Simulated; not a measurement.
# GaP: two normal modes frozen in, part 2 of 3

How does the energy of GaP (F-43m, No. 216; 2 atoms in the cell) change over two coordinates at once? A grid of runs gives the map.

DFT PBE, scalar-relativistic, plane waves, PAW. Earlier steps stand in the parts before.

### 4 The zero of the map

Input file input.yaml:

```yaml
crystal:
  lattice:
    - [0.0, 2.752791938, 2.752791938]
    - [2.752791938, 0.0, 2.752791938]
    - [2.752791938, 2.752791938, 0.0]
  atoms:
    - { symbol: Ga, position: [0.0, 0.0, 0.0] }
    - { symbol: P, position: [0.75, 0.75, 0.75] }
basis:
  ecutwfc: 420
kpoints:
  mp_grid: { grid: [8, 8, 8] }
hamiltonian:
  xc: pbe
  pseudopotentials: { kind: paw, paw: { folder: soft_1 } }
scf:
  occupations: { method: gaussian, width: 0.05 }
output:
  forces: true
  stress: true
  eigenvalues: true
  write_density: true
  write_potential: true
  elf: true
  volumetric_format: npy
```

Command:

```console
$ dft run input.yaml --threads 1 --pin off --max-ram 2048MiB --backend cpu --events-out ev --progress --plain --runs-dir out
```

Output, shortened:

```text
Warning: RAYON_NUM_THREADS=1 ignored (pool sized by the plan → 1); use --threads N
[...]
Pseudopotentials: kind: paw
Pseudopotential: Ga, paw, valence charge 13, recommended cutoff 420 eV (normal), <dir>
Pseudopotential: P, paw, valence charge 5, recommended cutoff 420 eV (normal), <dir>
Functional definition: PBE
[...]
Crystal: 2 atoms, lattice volume = 41.721 Å³
[...]
  atom   1  Ga     0.00000000    -0.00000000     0.00000000
  atom   2  P      0.00000000    -0.00000000     0.00000000
[...]
--- Stress (GPa, compression-positive) ---
        0.039541       0.000000      -0.000000
        0.000000       0.039541       0.000000
       -0.000000       0.000000       0.039541
  P = ⅓ Tr σ = 0.0395 GPa (0.395 kbar)
--- Band table (eV; the first three rows and the last of 29) ---
  k-point 0: bands = ["-7.7855", "-7.7855", "-7.7855", "-7.6952", "-7.6952", "-5.5706", "6.6980", "6.6980", "6.6980", "8.2798", "10.5906", "10.5906", "10.5906"]
[...]
```

Wall time 3 s (1 thread of Intel Xeon Platinum 8259CL at 2.50GHz (Skylake/Cascade Lake), shared host); peak memory 0.36 GiB.

Axes a, b and c in the maps are those of this run's conventional cell (a, b, c = 5.506, 5.506, 5.506 Å).

Density in a lattice plane of the grid's cell (edges 5.51 and 5.51 Å, at 0.000 of the third edge), which holds Ga.

Ten even steps from '0' (0.02 e/Å³) to '9' (50.97 e/Å³):
```
420000000000000000000002
000000000000000000000000
000000000000000000000000
000000000000000000000000
000000000000000000000000
000000000000000000000000
000000000000000000000000
000000000000000000000000
000000000002420000000000
000000000015951000000000
000000000002420000000000
000000000000000000000000
000000000000000000000000
000000000000000000000000
000000000000000000000000
000000000000000000000000
000000000000000000000000
000000000000000000000000
420000000000000000000002
951000000000000000000015
```
Columns run along the first of these edges and rows up along the second, over one cell in 24 and 20 even steps from the bottom left corner. Atoms in the plane (fractional): Ga at (0.00, 0.00), Ga at (0.50, 0.50).

ELF in the same plane.

Ten even steps from ' ' (0.01) to '@' (0.55):
```
    ..--==++++--..              ..--++++==--..  
..::--==++****==--..          ..--==****++==--::
======++##@@%%##++--::..  ..::--++##%%@@##++====
====++##@@@@@@%%##++--::::::--++##%%@@@@@@##++==
====**##@@@@@@@@@@##**======**##@@@@@@@@@@##**==
::::--++##%%@@@@@@##++======++##@@@@@@%%##++--::
  ..::--++##%%@@##++==========++##@@%%##++--::..
      ..--==****++==--::..::--==++****==--..    
        ..--++++==--..      ..--==++++--..      
        ..::======--    ##    --======::..      
        ..--++++==--..      ..--==++++--..      
      ..--==****++==--::..::--==++****==--..    
  ..::--++##%%@@##++==========++##@@%%##++--::..
::::--++##%%@@@@@@##++======++##@@@@@@%%##++--::
====**##@@@@@@@@@@##**======**##@@@@@@@@@@##**==
====++##@@@@@@%%##++--::::::--++##%%@@@@@@##++==
======++##@@%%##++--::..  ..::--++##%%@@##++====
..::--==++****==--..          ..--==****++==--::
    ..--==++++--..              ..--++++==--..  
##    --======::..              ..::======--    
```
Columns run along the first of these edges and rows up along the second, over one cell in 24 and 20 even steps from the bottom left corner. Atoms in the plane (fractional): Ga at (0.00, 0.00), Ga at (0.50, 0.50).

Both are smooth fields of the valence electrons: close to the nuclei they are not physical.

The highest ELF values outside the cores: 0.91 on the P–Ga line, 0.9 Å from P.

### 5 Normal modes

Changes to input.yaml since step 4:

```diff
@@ -18,8 +18,8 @@
 output:
-  forces: true
-  stress: true
   eigenvalues: true
-  write_density: true
-  write_potential: true
-  elf: true
-  volumetric_format: npy
+phonons:
+  method: fd
+  supercell: [1, 1, 1]
+  amplitude: 0.02
+  eigenvectors: true
+  dielectric: false
```

Command:

```console
$ dft run input.yaml --threads 1 --pin off --max-ram 2048MiB --backend cpu --events-out ev --progress --plain --runs-dir out
```

Output, shortened:

```text
Warning: RAYON_NUM_THREADS=1 ignored (pool sized by the plan → 1); use --threads N
[...]
[... 4 set-up lines as earlier in the session ...]
[...]
Crystal: 2 atoms, lattice volume = 41.721 Å³
[...]
  ASR residual: 2.638e-4 → 0.000e0 eV/Å²; symmetrization residual: 2.057e-6 eV/Å²
  largest component of a force at the reference: 3.0e-16 eV/Å
  ASR residual per site (eV/Å²): 2.64e-4 5.96e-5
  Γ frequencies (cm⁻¹): 0.00 0.00 0.00 344.86 344.86 344.86
  density of states and harmonic sums: on the 19×19×19 q-mesh, interpolated from the force constants of a 1×1×1 supercell (no non-analytic term)
  largest difference from the sums on the solved wave vectors: F 4.27e-1 eV, S 6.86e-4 and C_V 2.58e-4 eV/K
[...]
```

Wall time 11 s (1 thread of Intel Xeon Platinum 8259CL at 2.50GHz (Skylake/Cascade Lake), shared host); peak memory 0.44 GiB.

Wavenumbers in cm⁻¹, from the file of eigenvectors (i: imaginary; no LO–TO term): 1: 0, 2: 0, 3: 0, 4: 345, 5: 345, 6: 345. Three modes near zero are the rigid translations.

### 6 Setting up the map

The energy is mapped over two normal modes frozen in (zone-centre modes of the cell shown).

First coordinate, amplitude of mode 4 (345 cm⁻¹), largest displacement: 11 values from −0.175 Å. Second coordinate, amplitude of mode 5 (345 cm⁻¹), largest displacement: 11 values from −0.175 Å.

Nothing else is relaxed (the cell and all other modes fixed). Energies count from the relaxed high-symmetry cell. Points are written as (first, second).

Displacement patterns for an amplitude of 1 (Å):

| atom | x1 | y1 | z1 | x2 | y2 | z2 |
| --- | --- | --- | --- | --- | --- | --- |
| Ga1 | -0.444 | 0.000 | 0.000 | 0.000 | 0.000 | -0.444 |
| P2 | 1.000 | 0.000 | 0.000 | 0.000 | 0.000 | 1.000 |

Below, 8 of the grid's runs; all are launched alike.

### 7 Point (−0.175 Å, −0.175 Å)

Input file input.yaml:

```yaml
crystal:
  lattice:
    - [0.0, 2.752791938, 2.752791938]
    - [2.752791938, 0.0, 2.752791938]
    - [2.752791938, 2.752791938, 0.0]
  atoms:
    - { symbol: Ga, position: [0.0, 0.0282411614, 0.0] }
    - { symbol: P, position: [0.75, 0.6864281777, 0.75] }
basis:
  ecutwfc: 420
kpoints:
  mp_grid: { grid: [8, 8, 8] }
hamiltonian:
  xc: pbe
  pseudopotentials: { kind: paw, paw: { folder: soft_1 } }
scf:
  occupations: { method: gaussian, width: 0.05 }
output:
  forces: true
  stress: true
  eigenvalues: true
```

Command:

```console
$ dft run input.yaml --threads 1 --pin off --max-ram 2048MiB --backend cpu --events-out ev --progress --plain --runs-dir out
```

Output, shortened:

```text
Warning: RAYON_NUM_THREADS=1 ignored (pool sized by the plan → 1); use --threads N
[...]
[... 4 set-up lines as earlier in the session ...]
[...]
Crystal: 2 atoms, lattice volume = 41.721 Å³
[...]
  atom   1  Ga    -2.49916867     1.86347167    -2.49916867
  atom   2  P      2.49916742    -1.86344387     2.49916742
[...]
--- Stress (GPa, compression-positive) ---
        3.292526      -7.534088       5.010556
       -7.534087       6.473177      -7.534087
        5.010556      -7.534088       3.292526
  P = ⅓ Tr σ = 4.3527 GPa (43.527 kbar)
--- Band table (eV; the first three rows and the last of 150) ---
  k-point 0: bands = ["-8.1964", "-8.0237", "-8.0135", "-7.9418", "-7.9416", "-5.5786", "5.5642", "6.8118", "7.3268", "8.2445", "10.2969", "10.5513", "11.4510"]
[...]
```

Wall time 8.4 s (1 thread of Intel Xeon Platinum 8259CL at 2.50GHz (Skylake/Cascade Lake), shared host); peak memory 0.44 GiB.

That is 0.615 eV from the zero.

### 8 The run at (−0.175 Å, −0.105 Å)

Changes to input.yaml since step 7:

```diff
@@ -6,4 +6,4 @@
   atoms:
-    - { symbol: Ga, position: [0.0, 0.0282411614, 0.0] }
-    - { symbol: P, position: [0.75, 0.6864281777, 0.75] }
+    - { symbol: Ga, position: [-0.0056482323, 0.0225929291, 0.0056482323] }
+    - { symbol: P, position: [0.7627143645, 0.6991425421, 0.7372856355] }
 basis:
```

Command:

```console
$ dft run input.yaml --threads 1 --pin off --max-ram 2048MiB --backend cpu --events-out ev --progress --plain --runs-dir out
```

Output, shortened:

```text
[...]
SCF converged after 7 iterations
Free energy (F): -4539.152587 eV
[...]
E sigma→0 (E₀):  -4539.152587 eV
Fermi energy:    7.529376 eV
[...]
--- Forces (eV/Å), atoms counted from 1 ---
  atom   1  Ga    -2.33628189     1.10374899    -1.54698332
  atom   2  P      2.33626598    -1.10373098     1.54697814
[...]
--- Stress (GPa, compression-positive) ---
        1.491153      -4.440092       3.054990
       -4.440091       4.163255      -6.972968
        3.054990      -6.972969       3.010812
  P = ⅓ Tr σ = 2.8884 GPa (28.884 kbar)
--- Band table (eV; the first three rows and the last of 260) ---
  k-point 0: bands = ["-8.0657", "-7.9596", "-7.9331", "-7.8684", "-7.8649", "-5.5748", "5.7392", "6.7973", "7.2911", "8.2610", "10.3888", "10.4567", "11.2744"]
[...]
```

Run time: 14 s. Hardware: 1 thread of Intel Xeon Platinum 8259CL at 2.50GHz (Skylake/Cascade Lake), shared host; peak memory 0.49 GiB.

That is 0.410 eV from the zero.

### 9 The run at (−0.105 Å, −0.105 Å)

Changes to input.yaml since step 8:

```diff
@@ -6,4 +6,4 @@
   atoms:
-    - { symbol: Ga, position: [-0.0056482323, 0.0225929291, 0.0056482323] }
-    - { symbol: P, position: [0.7627143645, 0.6991425421, 0.7372856355] }
+    - { symbol: Ga, position: [0.0, 0.0169446968, 0.0] }
+    - { symbol: P, position: [0.75, 0.7118569066, 0.75] }
 basis:
@@ -21 +21,5 @@
   eigenvalues: true
+  write_density: true
+  write_potential: true
+  elf: true
+  volumetric_format: npy
```

Command:

```console
$ dft run input.yaml --threads 1 --pin off --max-ram 2048MiB --backend cpu --events-out ev --progress --plain --runs-dir out
```

Output, shortened:

```text
[...]
SCF converged after 7 iterations
Free energy (F): -4539.344759 eV
[...]
E sigma→0 (E₀):  -4539.344759 eV
Fermi energy:    7.568528 eV
[...]
--- Forces (eV/Å), atoms counted from 1 ---
  atom   1  Ga    -1.44975010     0.65459786    -1.44975010
  atom   2  P      1.44973579    -0.65458571     1.44973579
[...]
--- Stress (GPa, compression-positive) ---
        1.219962      -4.126556       1.863629
       -4.126556       2.193104      -4.126556
        1.863629      -4.126556       1.219962
  P = ⅓ Tr σ = 1.5443 GPa (15.443 kbar)
--- Band table (eV; the first three rows and the last of 150) ---
  k-point 0: bands = ["-7.9437", "-7.8725", "-7.8654", "-7.7892", "-7.7875", "-5.5727", "6.0138", "6.7413", "7.2009", "8.2703", "10.4094", "10.4775", "11.0622"]
[...]
```

Run time: 12 s. Hardware: 1 thread of Intel Xeon Platinum 8259CL at 2.50GHz (Skylake/Cascade Lake), shared host; peak memory 0.44 GiB.

The maps below are laid out on this run's own conventional cell (a, b, c = 6.743, 3.893, 3.893 Å).

Density in a lattice plane of the grid's cell (edges 6.74 and 3.89 Å, at 0.000 of the third edge), which holds Ga and P.

Values in e/Å³, 6 rows by 12 columns:
```
 1.11  0.20  0.05  0.02  0.02  0.05  0.12  0.20  0.21  0.21  0.42  2.09
 0.19  0.06  0.02  0.02  0.03  0.04  0.04  0.05  0.06  0.13  0.31  0.37
 0.16  0.07  0.05  0.05  0.04  0.03  0.02  0.03  0.10  0.35  0.63  0.45
 0.28  0.28  0.21  0.11  0.05  0.03  0.03  0.11  0.44  0.53  0.58  0.55
 2.90  3.68  0.42  0.12  0.04  0.03  0.09  0.38  0.53  0.18  0.81  0.64
48.59  2.52  0.20  0.05  0.03  0.05  0.17  0.49  0.62  0.65  0.55  4.49
```
Columns run along the first of these edges and rows up along the second, over one cell in 12 and 6 even steps from the bottom left corner. Atoms in the plane (fractional): Ga at (0.00, 0.02), P at (0.75, 0.21).

ELF in the same plane.

Values, 6 rows by 12 columns:
```
0.19 0.23 0.10 0.02 0.02 0.12 0.44 0.61 0.60 0.50 0.26 0.14
0.45 0.14 0.02 0.01 0.02 0.04 0.09 0.12 0.11 0.28 0.45 0.50
0.56 0.18 0.11 0.09 0.05 0.02 0.01 0.03 0.31 0.79 0.91 0.85
0.48 0.24 0.22 0.22 0.08 0.02 0.03 0.32 0.68 0.35 0.40 0.81
0.14 0.10 0.25 0.22 0.05 0.02 0.23 0.70 0.30 0.02 0.81 0.58
0.19 0.14 0.25 0.09 0.02 0.09 0.53 0.79 0.63 0.82 0.63 0.10
```
Columns run along the first of these edges and rows up along the second, over one cell in 12 and 6 even steps from the bottom left corner. Atoms in the plane (fractional): Ga at (0.00, 0.02), P at (0.75, 0.21).

Both are smooth fields of the valence electrons: close to the nuclei they are not physical.

Outside the cores ELF peaks at 0.91 on the P–Ga line, 0.9 Å from P.

That is 0.218 eV from the zero.

### 10 The run at (−0.175 Å, −0.070 Å)

Changes to input.yaml since step 9:

```diff
@@ -6,4 +6,4 @@
   atoms:
-    - { symbol: Ga, position: [0.0, 0.0169446968, 0.0] }
-    - { symbol: P, position: [0.75, 0.7118569066, 0.75] }
+    - { symbol: Ga, position: [-0.0084723484, 0.019768813, 0.0084723484] }
+    - { symbol: P, position: [0.7690715467, 0.7054997244, 0.7309284533] }
 basis:
@@ -21,5 +21 @@
   eigenvalues: true
-  write_density: true
-  write_potential: true
-  elf: true
-  volumetric_format: npy
```

Command:

```console
$ dft run input.yaml --threads 1 --pin off --max-ram 2048MiB --backend cpu --events-out ev --progress --plain --runs-dir out
```

Output, shortened:

```text
[...]
SCF converged after 7 iterations
Free energy (F): -4539.218066 eV
[...]
E sigma→0 (E₀):  -4539.218066 eV
Fermi energy:    7.524551 eV
[...]
--- Forces (eV/Å), atoms counted from 1 ---
  atom   1  Ga    -2.28558868     0.73267685    -1.04132037
  atom   2  P      2.28556762    -0.73266363     1.04131481
[...]
--- Stress (GPa, compression-positive) ---
        0.919436      -2.942541       2.046063
       -2.942541       3.431957      -6.788432
        2.046063      -6.788432       2.918728
  P = ⅓ Tr σ = 2.4234 GPa (24.234 kbar)
--- Band table (eV; the first three rows and the last of 260) ---
  k-point 0: bands = ["-8.0183", "-7.9452", "-7.9061", "-7.8445", "-7.8398", "-5.5735", "5.7943", "6.8064", "7.2657", "8.2668", "10.4147", "10.4386", "11.2111"]
[...]
```

It took 15 s on 1 thread of Intel Xeon Platinum 8259CL at 2.50GHz (Skylake/Cascade Lake), shared host; peak memory 0.5 GiB.

Energy on the map's scale: 0.344 eV.

### 11 Point (−0.175 Å, −0.140 Å)

Changes to input.yaml since step 10:

```diff
@@ -6,4 +6,4 @@
   atoms:
-    - { symbol: Ga, position: [-0.0084723484, 0.019768813, 0.0084723484] }
-    - { symbol: P, position: [0.7690715467, 0.7054997244, 0.7309284533] }
+    - { symbol: Ga, position: [-0.0028241161, 0.0254170452, 0.0028241161] }
+    - { symbol: P, position: [0.7563571822, 0.6927853599, 0.7436428178] }
 basis:
```

Command:

```console
$ dft run input.yaml --threads 1 --pin off --max-ram 2048MiB --backend cpu --events-out ev --progress --plain --runs-dir out
```

Output, shortened:

```text
Warning: RAYON_NUM_THREADS=1 ignored (pool sized by the plan → 1); use --threads N
[...]
[... 4 set-up lines as earlier in the session ...]
[...]
Crystal: 2 atoms, lattice volume = 41.721 Å³
[...]
  atom   1  Ga    -2.40743202     1.48022801    -2.03482040
  atom   2  P      2.40742194    -1.48020624     2.03481529
[...]
--- Stress (GPa, compression-positive) ---
        2.284556      -5.967921       4.045798
       -5.967920       5.179551      -7.223950
        4.045798      -7.223950       3.136534
  P = ⅓ Tr σ = 3.5335 GPa (35.335 kbar)
--- Band table (eV; the first three rows and the last of 260) ---
  k-point 0: bands = ["-8.1253", "-7.9851", "-7.9699", "-7.9010", "-7.8991", "-5.5765", "5.6618", "6.7979", "7.3132", "8.2534", "10.3466", "10.4957", "11.3557"]
[...]
```

Run time: 19 s. Hardware: 1 thread of Intel Xeon Platinum 8259CL at 2.50GHz (Skylake/Cascade Lake), shared host; peak memory 0.5 GiB.

Energy on the map's scale: 0.501 eV.

(Continued in part 3 of 3.)
